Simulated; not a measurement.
# Te: stress in a strained cell, part 2 of 2

Aim: deform Te (zz strain of -3 %) and compute stress, forces and field gradients with LAPW, PAW and all-electron datasets made for the crystal.

DFT LDA; a database cell (COD). «Crystal datasets» are all-electron PAW datasets made for this crystal. The steps go on from the part before.

## Step 5: All-electron PAW on datasets made for the crystal

input.yaml

```yaml
crystal:
  lattice:
    - [4.4579994587, 0.0, 0.0]
    - [-2.2289997294, 3.8607407813, 0.0]
    - [0.0, 0.0, 5.74725]
  atoms:
    - { symbol: Te, position: [0.745, 0.0, 0.3333333333] }
    - { symbol: Te, position: [0.0, 0.745, 0.6666666667] }
    - { symbol: Te, position: [0.255, 0.255, 0.0] }
kpoints:
  mp_grid: { grid: [9, 9, 6] }
scf:
  occupations: { method: fermi_dirac, width: 0.08 }
hamiltonian:
  xc: lda
  pseudopotentials: { kind: all_electron, datasets: crystal }
output:
  forces: true
  stress: true
  eigenvalues: true
  efg: { contact_densities: true }
```

Run with:

```console
$ dft run input.yaml --threads 1 --pin off --max-ram 6144MiB --backend cpu --events-out ev --progress --plain --runs-dir out
```

The log of the run:

```text
hamiltonian.pseudopotentials.datasets: crystal makes datasets for this crystal and solves the spheres of its atoms anew in each pass: cutoff 140.0 eV, the density's 700.0 eV; for an error of 0.50 meV an atom under PBE, 1.5 meV for the cell; an energy difference from a run of another recipe may be off by several times the error for the cell, under r2SCAN by more, where some 0.1 meV an atom stays at smaller errors; Te in spheres of 1.371 Å, 6 of its electrons in bands, 10 on its site; only band paths and densities of states list, in semicore columns, the levels of the semicore shells that are solved separately: 4d of Te
Te: output.efg is read without spin–orbit coupling, which moves field gradients at and beside such atoms by some per cent and up to a factor of two; PAW files take it under magnetization.noncollinear and magnetization.spin_orbit
Engine: dft
Pseudopotentials: kind: all_electron
Pseudopotential: Te, paw, valence charge 16, recommended cutoff 140 eV (normal), Koelling and Harmon's equation, gaussian nucleus
Functional definition: SPW92
  exchange = slater_x
  correlation = pw_c
Crystal: 3 atoms, lattice volume = 98.917 Å³
Basis set: ecut = 140 eV, 377 PW (Γ)
Bands: 13, of which v1, the nominal top of the filled ones, is band 9 counted from 1 (8 counted from 0)
Symmetry: 6 space group operations
Space group: P3121 (ITA 152), of the structure as read, at distance tolerance 4.6e-5 Å
k-points: 62 of 486 (time reversal used)
Non-local potential: Te, projectors of the file, l = 0: 1, l = 1: 1
PAW form: soft (Blöchl's): semilocal exchange-correlation on the pseudo side does not see the compensation charge
PAW one-centre angular grid: Te, 110 points (default); XC on its mesh's 1855 points in the sphere
Initial density: superposition of atomic densities (neutral atoms: chi_scale 0, normalization atom)
Initial wavefunctions: pseudopotential atomic-orbital guess
Functional: x = slater, c = lda
iter 1 solved again at ethr=1.12e-3 eV; its pass at ethr=1.00e-1 eV (dr2=2.02e-1 eV) is discarded
SCF iter   1: F=—  HF=-554195.273297 eV  |F-HF|=—  |Δ(HF+E_count)|=         —  Δρ=1.62e-2  dr2=1.94e-1  ethr=1.12e-3  ⟨swp⟩=5.4  Hψ=5739  notcnv=0
preconditioner: auto → Resta (q_TF=auto, 2.054 Å⁻¹)  ε∞=4.6  [insulator: Δε(μ)=0.370 eV  Ē_g=8.319 eV  σ=0.080 eV  W_gap=0.78  n_scr=20 (ndim 8)  ℏωp=15.8 eV  f_vac=0.000  D(μ)=0.04/eV (n_scr^D=0)  ε∞_Penn≈4.6]
SCF iter   2: F=—  HF=-554195.210968 eV  |F-HF|=—  |Δ(HF+E_count)|=   6.23e-2  Δρ=8.50e-3  dr2=5.41e-2  ethr=1.08e-3  ⟨swp⟩=2.0  Hψ=1490  notcnv=0  defer=2
iter 3 solved again at ethr=4.16e-6 eV; its pass at ethr=3.00e-4 eV (dr2=7.49e-4 eV) is discarded
SCF iter   3: F=—  HF=-554195.191450 eV  |F-HF|=—  |Δ(HF+E_count)|=   1.95e-2  Δρ=1.01e-3  dr2=7.60e-4  ethr=4.16e-6  ⟨swp⟩=3.1  Hψ=3970  notcnv=0  defer=2
SCF iter   4: F=—  HF=-554195.191399 eV  |F-HF|=—  |Δ(HF+E_count)|=   5.16e-5  Δρ=3.78e-4  dr2=1.24e-4  ethr=4.16e-6  ⟨swp⟩=2.0  Hψ=1412  notcnv=0  defer=1
SCF iter   5: F=—  HF=-554195.191427 eV  |F-HF|=—  |Δ(HF+E_count)|=   2.81e-5  Δρ=1.62e-4  dr2=2.73e-5  ethr=6.89e-7  ⟨swp⟩=2.1  Hψ=1402  notcnv=0  defer=1
SCF iter   6: F=—  HF=-554195.191414 eV  |F-HF|=—  |Δ(HF+E_count)|=   1.30e-5  Δρ=2.36e-5  dr2=8.66e-7  ethr=1.52e-7  ⟨swp⟩=2.0  Hψ=1399  notcnv=0  defer=1
SCF iter   7: F=-554195.191414 eV  HF=-554195.191414 eV  |F-HF|=7.33e-9  |Δ(HF+E_count)|=   3.61e-7  Δρ=5.42e-6  dr2=3.77e-8  ethr=4.81e-9  ⟨swp⟩=3.3  Hψ=1754  notcnv=0
SCF 1 converged in 7 iterations: F = -554195.191406 eV  dr2 = 3.77e-8
  Residual-converged pass: ⟨swp⟩=4.0  Hψ=2072  notcnv=0  max |occ|·‖R‖ = 6.3e-6 eV (tolerance 6.5e-6 eV)  dr2=3.90e-8  dr2_onsite=2.11e-8  max |Δocc| = 3.4e-8
SCF converged after 7 iterations
Free energy (F): -554195.191406 eV
Harris-Foulkes:  -554195.191406 eV  (|F-HF|=7.33e-9)
Internal energy: -554195.189750 eV  (E = F + TS)
E sigma→0 (E₀):  -554195.190578 eV
Entropy (-TS):   -0.001656 eV (-0.552 meV/atom)
Past the cutoff: the bands carry plane waves up to 1.75 times it, of which those up to 1.5 times it add -0.000763 eV an atom, each by itself; the spheres take 0.000148 eV an atom off the energy for waves past 1.75 times it
By the cutoff:   a pressure is off by up to 0.005 GPa (1.2 times the spheres' own share and the shells' term, over an atom's volume, and 0.004 GPa: a bound that held against runs at twice the plane waves)
Past the cutoffs: a stress includes 0.0011 GPa for waves and charges beyond them, in addition to the slope of what the spheres take
In the spheres:  the bands' charges fall short by 7.7e-7 e at most (sound up to 1e-3), those of shells solved beside the bands by 2.8e-7 e (sound up to 5e-4)
Fermi energy:    11.186628 eV
--- Per-component energies (eV) ---
  The terms above E_closure are by the made datasets' own strengths, without shells solved beside the bands.
--- Forces (eV/Å), atoms counted from 1 ---
  atom   1  Te    -0.76610318    -0.00000000     0.00000000
  atom   2  Te     0.38305159    -0.66346482    -0.00000000
  atom   3  Te     0.38305159     0.66346482     0.00000000
  max |Σ_I F_I| component: 9.25e-18 eV/Å
--- Stress (GPa, compression-positive) ---
        1.153326       0.000000       0.000000
        0.000000       1.153326      -0.000000
        0.000000      -0.000000       3.485458
  P = ⅓ Tr σ = 1.9307 GPa (19.307 kbar)
  It holds what live shells' own plane waves past their cutoff add
--- PAW observables at the nuclei: V_zz in 10²¹ V/m², potentials from the cell's mean, atoms counted from 1 ---
  atom   1  Te V_zz =   -58.063833   η = 0.3431   by run symmetry: allowed
            electrostatic potential = -8643.233895 V   contact ρ = 1462809.946816 e/Å³
  atom   2  Te V_zz =   -58.063833   η = 0.3431   by run symmetry: allowed
            electrostatic potential = -8643.233895 V   contact ρ = 1462809.946783 e/Å³
  atom   3  Te V_zz =   -58.063833   η = 0.3431   by run symmetry: allowed
            electrostatic potential = -8643.233895 V   contact ρ = 1462809.946783 e/Å³
--- Band table (eV; the first three rows and the last of 62) ---
  k-point 0: bands = ["-3.1210", "0.4958", "0.4958", "7.5736", "7.9428", "7.9428", "9.1411", "9.1411", "10.2427", "12.1075", "12.1075", "12.6109", "15.8271"]
  k-point 1: bands = ["-3.0112", "-0.5217", "1.5475", "7.4973", "7.6462", "8.2034", "9.1650", "9.2632", "10.1809", "11.9120", "11.9291", "12.3404", "15.6311"]
  k-point 2: bands = ["-2.6844", "-1.4186", "2.4548", "6.9783", "7.8402", "8.2376", "9.3723", "9.4330", "9.9896", "11.6133", "11.6641", "11.8622", "15.1972"]
  k-point 61: bands = ["-1.3084", "-1.3084", "0.9852", "5.4775", "5.7757", "5.7757", "9.8400", "10.9782", "10.9782", "11.2700", "12.6715", "12.6715", "16.6147"]
  guard bands above this table: 0 of the run's 13 bands, where the rule asks 2: the bands that hold charge and the lowest empty level above them stay in the table. A level can be missing at the table's top as with no guard band: raise scf.n_extra_bands
```

It took 9.4 s on 1 thread of Intel Xeon Platinum 8488C (Sapphire Rapids), shared host; peak memory 0.57 GiB.

This run gives: pressure 1.93 GPa; gap on the k mesh 0.29 eV; largest force 0.766 eV/Å; Vzz Te1 -58.1 (η = 0.34) (10²¹ V/m²).

## Step 6: Side by side

Stress (GPa, compression positive):

```
          method    xx    yy    zz    yz    xz    xy
            LAPW  1.15  1.15  3.49  0.00  0.00  0.00
             PAW  1.13  1.13  3.46  0.00  0.00  0.00
crystal datasets  1.15  1.15  3.49  0.00  0.00  0.00
```

Forces (eV/Å):

```
atom  LAPW x  LAPW y  LAPW z   PAW x   PAW y  PAW z  crystal datasets x  crystal datasets y  crystal datasets z
 Te1  -0.766   0.000   0.000  -0.766   0.000  0.000              -0.766               0.000               0.000
 Te2   0.383  -0.663   0.000   0.383  -0.663  0.000               0.383              -0.663               0.000
 Te3   0.383   0.663   0.000   0.383   0.663  0.000               0.383               0.663               0.000
```

| method | pressure (GPa) | gap on the k mesh (eV) | largest force (eV/Å) | Vzz Te1 (10²¹ V/m²) | SCF cycles, all passes |
| --- | --- | --- | --- | --- | --- |
| LAPW | 1.93 | 0.29 | 0.766 | – | 7 |
| PAW | 1.91 | 0.29 | 0.766 | -57.94 | 6 |
| crystal datasets | 1.93 | 0.29 | 0.766 | -58.06 | 7 |

## Step 7: Results

This closing draws on all 2 parts.

| quantity | value |
| --- | --- |
| pressure | LAPW 1.93, PAW 1.91, crystal datasets 1.93 GPa |
| largest shear or deviatoric stress (LAPW) | 1.55 GPa |

The largest part of the stress beyond the pressure is 1.55 GPa in size, in the zz component; the atoms are carried along and not relaxed. No run of the undeformed cell stands beside it, so the pressure holds what the given cell had before the change. PAW: stress within 0.02 GPa of LAPW, forces within 1 meV/Å. Crystal datasets: stress within 0.01 GPa of LAPW, forces within 1 meV/Å. Spin-orbit coupling is left out, though the cell holds Te; in elements this heavy it can shift bands and gaps by tenths of an eV.
